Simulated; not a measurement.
# C₆H₁₅FSi: one molecule under many settings, part 2 of 2

Gaussian basis; the settings change from run to run.

**7. r2SCAN50/6-31++G****

Set apart from the defaults: charge -1, multiplicity 2, density fitting with cc-pVTZ-jkfit, D4 dispersion.

in.yaml

```yaml
crystal:
  periodic: [false, false, false]
  atoms:
    - {symbol: C, position_ang: [1.023862, -1.118397, -2.501794]}
    - {symbol: C, position_ang: [0.110220, -0.040909, -1.922162]}
    - {symbol: Si, position_ang: [-0.488002, -0.384834, -0.185688]}
    - {symbol: F, position_ang: [-1.367068, -1.740338, -0.237586]}
    - {symbol: C, position_ang: [-1.607272, 0.982923, 0.420896]}
    - {symbol: C, position_ang: [-2.157919, 0.772130, 1.829531]}
    - {symbol: C, position_ang: [0.926021, -0.710212, 0.992315]}
    - {symbol: C, position_ang: [1.872020, 0.477403, 1.158921]}
    - {symbol: H, position_ang: [0.530855, -2.093495, -2.511304]}
    - {symbol: H, position_ang: [1.940959, -1.223615, -1.916085]}
    - {symbol: H, position_ang: [1.318826, -0.888747, -3.528780]}
    - {symbol: H, position_ang: [-0.773679, 0.089080, -2.557546]}
    - {symbol: H, position_ang: [0.618129, 0.931200, -1.922464]}
    - {symbol: H, position_ang: [-2.429875, 1.081268, -0.297187]}
    - {symbol: H, position_ang: [-1.053389, 1.927987, 0.364757]}
    - {symbol: H, position_ang: [-2.832354, 1.579786, 2.124934]}
    - {symbol: H, position_ang: [-2.715338, -0.164984, 1.901389]}
    - {symbol: H, position_ang: [-1.355799, 0.730863, 2.571291]}
    - {symbol: H, position_ang: [0.505201, -1.001258, 1.961075]}
    - {symbol: H, position_ang: [1.475331, -1.587783, 0.633931]}
    - {symbol: H, position_ang: [1.350102, 1.357084, 1.545744]}
    - {symbol: H, position_ang: [2.685313, 0.252592, 1.853267]}
    - {symbol: H, position_ang: [2.328657, 0.765156, 0.207844]}
basis:
  gaussian: {orbitals: "6-31++G**", fitting: {mean_field: cc-pVTZ-jkfit}}
total_charge: -1
magnetization: {spin_polarized: true, initial_magnetization: 1}
hamiltonian: {xc: {name: r2SCAN50}, dispersion: d4}
output: {forces: true}
```

The run is started by

```sh
dft run in.yaml --threads 5 --pin off --events-out ev --progress --plain --max-ram 66560MiB --backend cpu
```

Standard output (excerpt; [...] marks lines left out):

```text
Functional definition: r2SCAN50
  name "r2SCAN50"
  cite "Bursch, Neugebauer, Ehlert & Grimme, J. Chem. Phys. 156, 134105 (2022) doi:10.1063/5.0086040"
  cite "Furness, Kaplan, Ning, Perdew & Sun, J. Phys. Chem. Lett. 11, 8208 (2020) doi:10.1021/acs.jpclett.0c02405"
  cite "Furness, Kaplan, Ning, Perdew & Sun, J. Phys. Chem. Lett. 11, 9248 (2020) doi:10.1021/acs.jpclett.0c03077"
  parent r2scan
[...]
1124 factors; integrals over basis functions are off by at most 1.2e-1 eV
[...]
mean field -17056.53483369 eV, -626.8160938035 hartree, gradient 1.1e-6 eV, S^2 0.750085; 9 other end points of the search recorded, 0 dependent functions left out
[...]
reference -17056.53485660 eV, -626.8160946456 hartree; 38, 37 occupied and 208, 209 virtual orbitals, 1124 factors
Total energy: -17056.75385613 eV, -626.8241427299 hartree
[...]
Atom 13 at    -2.429875     1.081268    -0.297187 Å, force     0.129866     0.011521     0.133613 eV/Å
Atom 14 at    -1.053389     1.927987     0.364757 Å, force    -0.105229    -0.183882    -0.004212 eV/Å
Atom 15 at    -2.832354     1.579786     2.124934 Å, force     0.148807    -0.115286    -0.064377 eV/Å
Atom 16 at    -2.715338    -0.164984     1.901389 Å, force     0.088737     0.158405    -0.025544 eV/Å
Atom 17 at    -1.355799     0.730863     2.571291 Å, force    -0.153326     0.041254    -0.155871 eV/Å
Atom 18 at     0.505201    -1.001258     1.961075 Å, force     0.080615     0.055570    -0.155470 eV/Å
Atom 19 at     1.475331    -1.587783     0.633931 Å, force    -0.079585     0.152363     0.063910 eV/Å
Atom 20 at     1.350102     1.357084     1.545744 Å, force     0.125193    -0.144182    -0.081376 eV/Å
Atom 21 at     2.685313     0.252592     1.853267 Å, force    -0.151995     0.041296    -0.128786 eV/Å
Atom 22 at     2.328657     0.765156     0.207844 Å, force    -0.074988    -0.023189     0.191775 eV/Å
Dipole moment:    -0.975781    -1.340362    -0.136635 e Å
```

It took 96 s on 5 threads of AMD EPYC 7R13, shared host; peak memory 1.2 GiB.

Largest force 0.701 eV/Å, ⟨S²⟩ 0.750.

**8. B2GP-PLYP/def2-mTZVPP**

Set apart from the defaults: high accuracy, the search for lower states set to full.

in.yaml, as its differences from that of step 7:

```diff
@@ -27,6 +27,5 @@
 basis:
-  gaussian: {orbitals: "6-31++G**", fitting: {mean_field: cc-pVTZ-jkfit}}
-total_charge: -1
-magnetization: {spin_polarized: true, initial_magnetization: 1}
-hamiltonian: {xc: {name: r2SCAN50}, dispersion: d4}
-output: {forces: true}
+  gaussian: {orbitals: def2-mTZVPP}
+hamiltonian: {xc: {name: B2GP-PLYP}}
+accuracy: high
+scf: {lower_state_search: full}
```

The command is unchanged.

Standard output (excerpt; [...] marks lines left out):

```text
Functional definition: B2GP-PLYP
  name "B2GP-PLYP"
  cite "Karton, Tarnopolsky, Lamère, Schatz & Martin, J. Phys. Chem. A 112, 12868 (2008) doi:10.1021/jp801805p"
  cite "Becke, Phys. Rev. A 38, 3098 (1988) doi:10.1103/PhysRevA.38.3098"
  cite "Lee, Yang & Parr, Phys. Rev. B 37, 785 (1988) doi:10.1103/PhysRevB.37.785"
[...]
5536 factors; integrals over basis functions are off by at most 7.0e-8 eV
[...]
mean field -17037.85007012 eV, -626.1294414074 hartree, gradient 7.4e-8 eV, S^2 0.000000; 0 other end points of the search recorded, 0 dependent functions left out
12 core orbitals not correlated: weight in the atoms' cores, before any rotation towards them, 1.000 or more for the frozen orbitals, at most 0.000 for the correlated occupied ones
reference -17037.85009678 eV, -626.1294423869 hartree; 25, 25 occupied and 203, 203 virtual orbitals, 5536 factors
second order -38.43963966 eV of doubles, -0.00000000 eV of singles
Total energy: -17051.68836705 eV, -626.6379894397 hartree
```

Run time: 24 s. Hardware: 5 threads of AMD EPYC 7R13, shared host; peak memory 2.2 GiB.

**9. PBE0-DH/cc-pVDZ**

Set apart from the defaults: atoms shaken by 0.15 Å, the search for lower states set to light.

in.yaml

```yaml
crystal:
  periodic: [false, false, false]
  atoms:
    - {symbol: C, position_ang: [1.154258, -1.200564, -2.447445]}
    - {symbol: C, position_ang: [0.134784, -0.058365, -2.085536]}
    - {symbol: Si, position_ang: [-0.550797, -0.689993, -0.373689]}
    - {symbol: F, position_ang: [-1.527195, -1.550844, -0.494615]}
    - {symbol: C, position_ang: [-1.627890, 1.041289, 0.604767]}
    - {symbol: C, position_ang: [-1.980597, 0.659350, 1.607940]}
    - {symbol: C, position_ang: [1.090511, -0.606647, 1.262439]}
    - {symbol: C, position_ang: [1.781581, 0.593418, 1.264224]}
    - {symbol: H, position_ang: [0.707265, -2.077732, -2.453856]}
    - {symbol: H, position_ang: [1.923865, -1.381955, -1.707081]}
    - {symbol: H, position_ang: [1.241733, -0.693398, -3.385976]}
    - {symbol: H, position_ang: [-0.357531, 0.200613, -2.561556]}
    - {symbol: H, position_ang: [0.870441, 0.873647, -2.168476]}
    - {symbol: H, position_ang: [-2.441244, 0.913271, -0.116693]}
    - {symbol: H, position_ang: [-0.938969, 1.738350, 0.306415]}
    - {symbol: H, position_ang: [-2.804590, 1.650786, 2.145570]}
    - {symbol: H, position_ang: [-2.538247, -0.241622, 1.857690]}
    - {symbol: H, position_ang: [-1.286048, 0.527066, 2.541875]}
    - {symbol: H, position_ang: [0.409766, -0.753312, 1.853987]}
    - {symbol: H, position_ang: [1.306256, -1.752322, 0.606043]}
    - {symbol: H, position_ang: [1.559365, 1.637020, 1.624417]}
    - {symbol: H, position_ang: [2.800504, 0.307663, 1.981087]}
    - {symbol: H, position_ang: [2.403316, 0.820322, 0.180295]}
basis:
  gaussian: {orbitals: cc-pVDZ}
hamiltonian: {xc: {name: PBE0-DH}}
scf: {lower_state_search: light}
output: {forces: true}
```

The command is unchanged.

Standard output (excerpt; [...] marks lines left out):

```text
Functional definition: PBE0-DH
  name "PBE0-DH"
  cite "Brémond & Adamo, J. Chem. Phys. 135, 024106 (2011) doi:10.1063/1.3604569"
  cite "Perdew, Burke & Ernzerhof, Phys. Rev. Lett. 77, 3865 (1996) doi:10.1103/PhysRevLett.77.3865"
[...]
1746 factors; integrals over basis functions are off by at most 1.2e-3 eV
[...]
mean field -17022.19928812 eV, -625.5542857774 hartree, gradient 1.1e-6 eV, S^2 0.000000; 0 other end points of the search recorded, 0 dependent functions left out
12 core orbitals not correlated: weight in the atoms' cores, before any rotation towards them, 0.999 or more for the frozen orbitals, at most 0.000 for the correlated occupied ones
reference -17022.19931087 eV, -625.5542866133 hartree; 25, 25 occupied and 154, 154 virtual orbitals, 1746 factors
second order -39.79688245 eV of doubles, -0.00000000 eV of singles
[...]
Atom 13 at    -2.441244     0.913271    -0.116693 Å, force    -0.049890     0.936350    -0.934806 eV/Å
Atom 14 at    -0.938969     1.738350     0.306415 Å, force     1.510894     2.514853    -0.115636 eV/Å
Atom 15 at    -2.804590     1.650786     2.145570 Å, force     1.352302    -2.393909    -0.274696 eV/Å
Atom 16 at    -2.538247    -0.241622     1.857690 Å, force    -0.851360    -0.340263    -0.996134 eV/Å
Atom 17 at    -1.286048     0.527066     2.541875 Å, force    -0.245327     0.773871    -1.371492 eV/Å
Atom 18 at     0.409766    -0.753312     1.853987 Å, force    -7.526366    -2.195567     7.749696 eV/Å
Atom 19 at     1.306256    -1.752322     0.606043 Å, force     0.794200     3.705965     2.744395 eV/Å
Atom 20 at     1.559365     1.637020     1.624417 Å, force    -1.154054    -1.385157    -0.181183 eV/Å
Atom 21 at     2.800504     0.307663     1.981087 Å, force    -2.314112     1.182596    -1.703416 eV/Å
Atom 22 at     2.403316     0.820322     0.180295 Å, force    -1.837239    -0.654241     2.849987 eV/Å
Dipole moment:     0.374546    -0.343499    -0.472422 e Å
```

Wall time 18 s (5 threads of AMD EPYC 7R13, shared host).

Largest force 43.032 eV/Å, dipole 3.33 D.

**10. PBE0-DH/cc-pVTZ**

This run has multiplicity 3, atoms shaken by 0.15 Å.

in.yaml

```yaml
crystal:
  periodic: [false, false, false]
  atoms:
    - {symbol: C, position_ang: [1.074663, -1.021067, -2.438092]}
    - {symbol: C, position_ang: [-0.128514, -0.125354, -1.968939]}
    - {symbol: Si, position_ang: [-0.592937, -0.348940, -0.347714]}
    - {symbol: F, position_ang: [-1.340875, -1.688999, -0.285384]}
    - {symbol: C, position_ang: [-1.602318, 1.221154, 0.455792]}
    - {symbol: C, position_ang: [-2.257538, 1.036876, 1.738611]}
    - {symbol: C, position_ang: [1.121810, -0.804707, 0.911609]}
    - {symbol: C, position_ang: [1.967288, 0.435814, 1.157697]}
    - {symbol: H, position_ang: [0.317092, -2.032449, -2.702258]}
    - {symbol: H, position_ang: [1.707403, -0.850254, -1.830367]}
    - {symbol: H, position_ang: [1.375595, -0.965644, -3.543582]}
    - {symbol: H, position_ang: [-0.851352, 0.109997, -2.576246]}
    - {symbol: H, position_ang: [1.004300, 0.854505, -2.065297]}
    - {symbol: H, position_ang: [-2.579124, 1.145977, -0.181172]}
    - {symbol: H, position_ang: [-1.042975, 2.155452, 0.567237]}
    - {symbol: H, position_ang: [-2.625673, 1.748206, 2.194414]}
    - {symbol: H, position_ang: [-2.702959, -0.151710, 1.936292]}
    - {symbol: H, position_ang: [-1.238839, 0.848522, 2.660540]}
    - {symbol: H, position_ang: [0.392356, -1.019413, 2.030821]}
    - {symbol: H, position_ang: [1.111888, -1.344576, 0.790071]}
    - {symbol: H, position_ang: [1.537627, 1.198162, 1.798853]}
    - {symbol: H, position_ang: [2.936191, 0.231843, 1.689562]}
    - {symbol: H, position_ang: [2.495929, 0.805604, -0.116045]}
basis:
  gaussian: {orbitals: cc-pVTZ}
magnetization: {spin_polarized: true, initial_magnetization: 2}
hamiltonian: {xc: {name: PBE0-DH}}
```

The run is started by

```sh
dft run in.yaml --threads 5 --pin off --events-out ev --progress --plain --max-ram 66560MiB --backend cuda --devices 0, --max-vram 37GiB
```

Standard output (excerpt; [...] marks lines left out):

```text
Functional definition: PBE0-DH
  name "PBE0-DH"
  cite "Brémond & Adamo, J. Chem. Phys. 135, 024106 (2011) doi:10.1063/1.3604569"
  cite "Perdew, Burke & Ernzerhof, Phys. Rev. Lett. 77, 3865 (1996) doi:10.1103/PhysRevLett.77.3865"
[...]
2542 factors; integrals over basis functions are off by at most 9.3e-4 eV
[...]
mean field -17014.99282787 eV, -625.2894532479 hartree, gradient 2.4e-6 eV, S^2 2.009838; 0 other end points of the search recorded, 0 dependent functions left out
12 core orbitals not correlated: weight in the atoms' cores, before any rotation towards them, 1.000 or more for the frozen orbitals, at most 0.000 for the correlated occupied ones
reference -17014.99285698 eV, -625.2894543175 hartree; 26, 24 occupied and 416, 418 virtual orbitals, 2542 factors
second order -48.21511031 eV of doubles, -0.00000000 eV of singles
Total energy: -17021.01974577 eV, -625.5109383953 hartree
```

Run time: 14 s. Hardware: 1 × H100 (card shared with other runs) with 5 threads of AMD EPYC 7R13, shared host; peak host memory 2.2 GiB.

⟨S²⟩ 2.010.

**11. The runs in one table**

| level | charge | multiplicity | geometry | functions | energy (eV) | time |
| --- | --- | --- | --- | --- | --- | --- |
| B97M-V/STO-3G | 0 | 1 | relaxed | 59 | -16856.296 | 6 s |
| PBEsol/pcseg-2 | 0 | 1 | relaxed | 454 | -17000.972 | 7.5 s |
| r2SCAN50/pcseg-2 | 0 | 3 | relaxed, point charge | 454 | -17053.656 | 31 s |
| wB97M-V/cc-pVDZ | 0 | 1 | scaled | 191 | -17039.184 | 23 s |
| HSE06/def2-mTZVP | 0 | 1 | relaxed | 200 | -17052.472 | 8 s |
| r2SCAN50/6-31++G** | -1 | 2 | relaxed | 246 | -17056.754 | 96 s |
| B2GP-PLYP/def2-mTZVPP | 0 | 1 | relaxed | 240 | -17051.688 | 24 s |
| PBE0-DH/cc-pVDZ | 0 | 1 | shaken | 191 | -17027.174 | 18 s |
| PBE0-DH/cc-pVTZ | 0 | 3 | shaken | 454 | -17021.020 | 14 s |

**12. What came out**

The summary covers parts 1 to 2.

| quantity | value |
| --- | --- |
| runs | 9 |
| quickest | B97M-V/STO-3G, 6 s |
| slowest | r2SCAN50/6-31++G**, 96 s |
| spread of total energies, same state and geometry | 196.2 eV |
| dipole, same state and geometry | 0.80 to 1.83 D |

**Reading.** Run time spans a factor of 16, from B97M-V/STO-3G to r2SCAN50/6-31++G**. The jobs differ in tasks and options as well as level. The totals spread over 196 eV; they can't be compared across methods or bases. At the PBE0-D4/def2-TZVP geometry and in the same state, the sound runs without point charges leave forces up to 0.90 eV/Å (B97M-V/STO-3G), against 43.0 eV/Å where the atoms were moved. At that geometry and state the dipole changes by 127 % between the lowest and highest value.
